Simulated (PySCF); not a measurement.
**Cs2 with other numerical set-ups**

Aim: see how much the energy and properties of Cs2 depend on the numerical set-up.

Computed with PySCF 2.14.0. Level: each script names its method and basis.

6 further runs of the same task are left out: 1 for a known fault of the program, 5 that didn't finish.

## Step 1: Where the work starts

Cs2: 2 atoms, charge 0, spin multiplicity 1.

No contacts short enough for the rule that draws bonds.

## Step 2: The base run

File input.py:

```python
from pyscf import gto, dft

mol = gto.M(
    atom='Cs 0 0 0; Cs 0 0 5.071',
    basis='lanl2dz',
    ecp={'Cs': 'lanl2dz'},
    charge=0,
    spin=0,
    verbose=4,
)
mf = dft.RKS(mol, xc='wb97x')
mf.kernel()
mf.dip_moment()
print('orbital energies (hartree):', mf.mo_energy[..., max(0, mol.nelec[1]-3):mol.nelec[0]+3].round(4))
```

Started as:

```sh
$ OMP_NUM_THREADS=1 python input.py
```

Its log is not repeated here.

In short: E(SCF) = -39.748861 Eh, 8 cycles, μ = 0.00 D.

The bond length is a typed value, not an optimised one.

## Step 3: Cartesian functions on

Run 1 changes Cartesian functions: off → on.

input.py: that of step 2 with these lines changed.

```diff
@@ -8,2 +8,3 @@
     spin=0,
+    cart=True,
     verbose=4,
```

Started as:

```sh
$ OMP_NUM_THREADS=1 python input.py
```

What it wrote, cut to the lines that bear on the results:

```text
[lines on the frontier levels of each cycle are left out]
PySCF version 2.14.0

[INPUT] verbose = 4
[INPUT] num. atoms = 2
[INPUT] num. electrons = 18
[INPUT] charge = 0
[INPUT] spin (= nelec alpha-beta = 2S) = 0
[INPUT] symmetry False subgroup None
[INPUT] Mole.unit = angstrom
[INPUT] Cartesian GTO integrals (6d 10f)
[INPUT] Symbol           X                Y                Z      unit          X                Y                Z       unit  Magmom
[INPUT]  1 Cs     0.000000000000   0.000000000000   0.000000000000 AA    0.000000000000   0.000000000000   0.000000000000 Bohr   0.0
[INPUT]  2 Cs     0.000000000000   0.000000000000   5.071000000000 AA    0.000000000000   0.000000000000   9.582801177669 Bohr   0.0

nuclear repulsion = 8.45264328229541
number of shells = 10
number of NR pGTOs = 46
number of NR cGTOs = 24
basis = lanl2dz
ecp = {'Cs': 'lanl2dz'}

******** <class 'pyscf.dft.rks.RKS'> ********
method = RKS
initial guess = minao
damping factor = 0
level_shift factor = 0
DIIS = <class 'pyscf.scf.diis.CDIIS'>
diis_start_cycle = 1
diis_space = 8
diis_damp = 0
SCF conv_tol = 1e-09
SCF conv_tol_grad = None
SCF max_cycles = 50
direct_scf = True
direct_scf_tol = 1e-13
XC library pyscf.dft.libxc version 7.0.0
    S. Lehtola, C. Steigemann, M. J.T. Oliveira, and M. A.L. Marques.,  SoftwareX 7, 1–5 (2018)
XC functionals = wb97x
    J.-D. Chai and M. Head-Gordon.,  J. Chem. Phys. 128, 084106 (2008)
radial grids:
    Treutler-Ahlrichs [JCP 102, 346 (1995); DOI:10.1063/1.469408] (M4) radial grids

becke partition: Becke, JCP 88, 2547 (1988); DOI:10.1063/1.454033
pruning grids: <function nwchem_prune>
grids dens level: 3
symmetrized grids: False
atomic radii adjust function: <function treutler_atomic_radii_adjust>
small_rho_cutoff = 0
Set gradient conv threshold to 3.16228e-05
Initial guess from minao.
tot grids = 47416
init E= -40.3076730034381
cycle= 1 E= -39.7435612485943  delta_E= 0.564  |g|= 0.078  |ddm|= 1.59
cycle= 2 E= -39.7485125785736  delta_E= -0.00495  |g|= 0.0129  |ddm|= 0.274
cycle= 3 E= -39.7488104043879  delta_E= -0.000298  |g|= 0.00295  |ddm|= 0.0584
cycle= 4 E= -39.7488545653429  delta_E= -4.42e-05  |g|= 0.000963  |ddm|= 0.0246
cycle= 5 E= -39.7488606559412  delta_E= -6.09e-06  |g|= 0.000106  |ddm|= 0.0138
cycle= 6 E= -39.748860716735  delta_E= -6.08e-08  |g|= 1.8e-05  |ddm|= 0.00194
cycle= 7 E= -39.7488607179961  delta_E= -1.26e-09  |g|= 9.58e-07  |ddm|= 0.000331
cycle= 8 E= -39.7488607179985  delta_E= -2.39e-12  |g|= 9.31e-08  |ddm|= 1.21e-05
Extra cycle  E= -39.7488607179986  delta_E= -9.24e-14  |g|= 3.2e-08  |ddm|= 4.13e-07
converged SCF energy = -39.7488607179986
Dipole moment(X, Y, Z, Debye):  0.00000, -0.00000,  0.00000
orbital energies (hartree): [-0.6285 -0.6268 -0.1326 -0.017   0.007   0.007 ]
```

Run time: 2.1 s. Hardware: 1 thread of Arm Neoverse N1, shared host.

Result: E(SCF) = -39.748861 Eh (no change), 8 cycles, μ = 0.00 D.

## Step 4: Density fitting auto

Run 2 changes density fitting: none → auto.

input.py: that of step 2 with these lines changed.

```diff
@@ -11,2 +11,3 @@
 mf = dft.RKS(mol, xc='wb97x')
+mf = mf.density_fit()
 mf.kernel()
```

Started as:

```sh
$ OMP_NUM_THREADS=1 python input.py
```

What it wrote:

```text
PySCF version 2.14.0

[INPUT] verbose = 4
[INPUT] num. atoms = 2
[INPUT] num. electrons = 18
[INPUT] charge = 0
[INPUT] spin (= nelec alpha-beta = 2S) = 0
[INPUT] symmetry False subgroup None
[INPUT] Mole.unit = angstrom
[INPUT] Symbol           X                Y                Z      unit          X                Y                Z       unit  Magmom
[INPUT]  1 Cs     0.000000000000   0.000000000000   0.000000000000 AA    0.000000000000   0.000000000000   0.000000000000 Bohr   0.0
[INPUT]  2 Cs     0.000000000000   0.000000000000   5.071000000000 AA    0.000000000000   0.000000000000   9.582801177669 Bohr   0.0

nuclear repulsion = 8.45264328229541
number of shells = 10
number of NR pGTOs = 46
number of NR cGTOs = 24
basis = lanl2dz
ecp = {'Cs': 'lanl2dz'}

******** <class 'pyscf.df.df_jk.DFRKS'> ********
method = DFRKS
initial guess = minao
damping factor = 0
level_shift factor = 0
DIIS = <class 'pyscf.scf.diis.CDIIS'>
diis_start_cycle = 1
diis_space = 8
diis_damp = 0
SCF conv_tol = 1e-09
SCF conv_tol_grad = None
SCF max_cycles = 50
direct_scf = False
XC library pyscf.dft.libxc version 7.0.0
    S. Lehtola, C. Steigemann, M. J.T. Oliveira, and M. A.L. Marques.,  SoftwareX 7, 1–5 (2018)
XC functionals = wb97x
    J.-D. Chai and M. Head-Gordon.,  J. Chem. Phys. 128, 084106 (2008)
radial grids:
    Treutler-Ahlrichs [JCP 102, 346 (1995); DOI:10.1063/1.469408] (M4) radial grids

becke partition: Becke, JCP 88, 2547 (1988); DOI:10.1063/1.454033
pruning grids: <function nwchem_prune>
grids dens level: 3
symmetrized grids: False
atomic radii adjust function: <function treutler_atomic_radii_adjust>
small_rho_cutoff = 0
Set gradient conv threshold to 3.16228e-05
Initial guess from minao.
tot grids = 47416
******** <class 'pyscf.df.df.DF'> ********
auxbasis = None
ETB for Cs: l = 0, exps = 0.0302 * 2^n , n = 0..5
ETB for Cs: l = 1, exps = 0.026125083731923234 * 2^n , n = 0..6
ETB for Cs: l = 2, exps = 0.0226 * 2^n , n = 0..7

WARN: Even tempered Gaussians are generated as DF auxbasis for  Cs

Create RSH-DF object <pyscf.df.df.DF object> for omega=0.3
******** <class 'pyscf.df.df.DF'> ********
auxbasis = auxmol.basis = {'Cs': [[0, [np.float64(0.9664), 1]], [0, [np.float64(0.4832), 1]], [0, [np.float64(0.2416), 1]], [0, [np.float64(0.1208), 1]], [0, [np.float64(0.0604), 1]], [0, [np.float64(0.0302), 1]], [1, [np.float64(1.672005358843087), 1]], [1, [np.float64(0.8360026794215435), 1]], [1, [np.float64(0.41800133971077175), 1]], [1, [np.float64(0.20900066985538587), 1]], [1, [np.float64(0.10450033492769294), 1]], [1, [np.float64(0.05225016746384647), 1]], [1, [np.float64(0.026125083731923234), 1]], [2, [np.float64(2.8928), 1]], [2, [np.float64(1.4464), 1]], [2, [np.float64(0.7232), 1]], [2, [np.float64(0.3616), 1]], [2, [np.float64(0.1808), 1]], [2, [np.float64(0.0904), 1]], [2, [np.float64(0.0452), 1]], [2, [np.float64(0.0226), 1]]]}
ETB for Cs: l = 0, exps = 0.0302 * 2^n , n = 0..5
ETB for Cs: l = 1, exps = 0.026125083731923234 * 2^n , n = 0..6
ETB for Cs: l = 2, exps = 0.0226 * 2^n , n = 0..7

WARN: Even tempered Gaussians are generated as DF auxbasis for  Cs

init E= -40.3095244059231
  HOMO = -0.0414291084614391  LUMO = -0.00250522039558176  gap/eV = 1.05917
cycle= 1 E= -39.7454586255287  delta_E= 0.564  |g|= 0.078  |ddm|= 1.59
  HOMO = -0.138997565775315  LUMO = -0.0251929675899192  gap/eV = 3.09678
cycle= 2 E= -39.75041403058  delta_E= -0.00496  |g|= 0.0129  |ddm|= 0.274
  HOMO = -0.134009994134344  LUMO = -0.0194645161504989  gap/eV = 3.11694
cycle= 3 E= -39.7507123600542  delta_E= -0.000298  |g|= 0.00295  |ddm|= 0.0585
  HOMO = -0.133065205588809  LUMO = -0.0178783479411742  gap/eV = 3.13439
cycle= 4 E= -39.7507565583861  delta_E= -4.42e-05  |g|= 0.000964  |ddm|= 0.0246
  HOMO = -0.132594753853207  LUMO = -0.0170296331567383  gap/eV = 3.14469
cycle= 5 E= -39.7507626595172  delta_E= -6.1e-06  |g|= 0.000106  |ddm|= 0.0138
  HOMO = -0.132582453183264  LUMO = -0.0169747157523614  gap/eV = 3.14585
cycle= 6 E= -39.7507627204343  delta_E= -6.09e-08  |g|= 1.8e-05  |ddm|= 0.00194
  HOMO = -0.132586760019192  LUMO = -0.0169761516407461  gap/eV = 3.14592
cycle= 7 E= -39.750762721701  delta_E= -1.27e-09  |g|= 9.63e-07  |ddm|= 0.000332
  HOMO = -0.132586811746692  LUMO = -0.0169760243440475  gap/eV = 3.14593
cycle= 8 E= -39.7507627217035  delta_E= -2.47e-12  |g|= 9.35e-08  |ddm|= 1.22e-05
  HOMO = -0.132586779592889  LUMO = -0.0169759895209425  gap/eV = 3.14593
Extra cycle  E= -39.7507627217034  delta_E= 4.97e-14  |g|= 3.22e-08  |ddm|= 4.15e-07
converged SCF energy = -39.7507627217034
Dipole moment(X, Y, Z, Debye): -0.00000,  0.00000,  0.00000
orbital energies (hartree): [-0.6288 -0.627  -0.1326 -0.017   0.007   0.007 ]
```

Run time: 2 s. Hardware: 1 thread of Arm Neoverse N1, shared host.

Result: E(SCF) = -39.750763 Eh (-0.0518 eV from the base), 8 cycles, μ = 0.00 D.

## Step 5: All runs together

| run | E(SCF) (hartree) | from base (eV) | cycles | gap (eV) | functions |
| --- | --- | --- | --- | --- | --- |
| base | -39.748861 | 0 | 8 | 3.15 | 24 |
| Cartesian functions on | -39.748861 | 0.0000 | 8 | 3.15 | 24 |
| density fitting auto | -39.750763 | -0.0518 | 8 | 3.15 | 24 |

Wall time on 1 thread of Arm Neoverse N1, shared host, start-up included: base 2 s; Cartesian functions on 2.1 s; density fitting auto 2 s.

In words: No change of the SCF energy comes from Cartesian functions on. The basis has no d shells, so the Cartesian switch can't act.
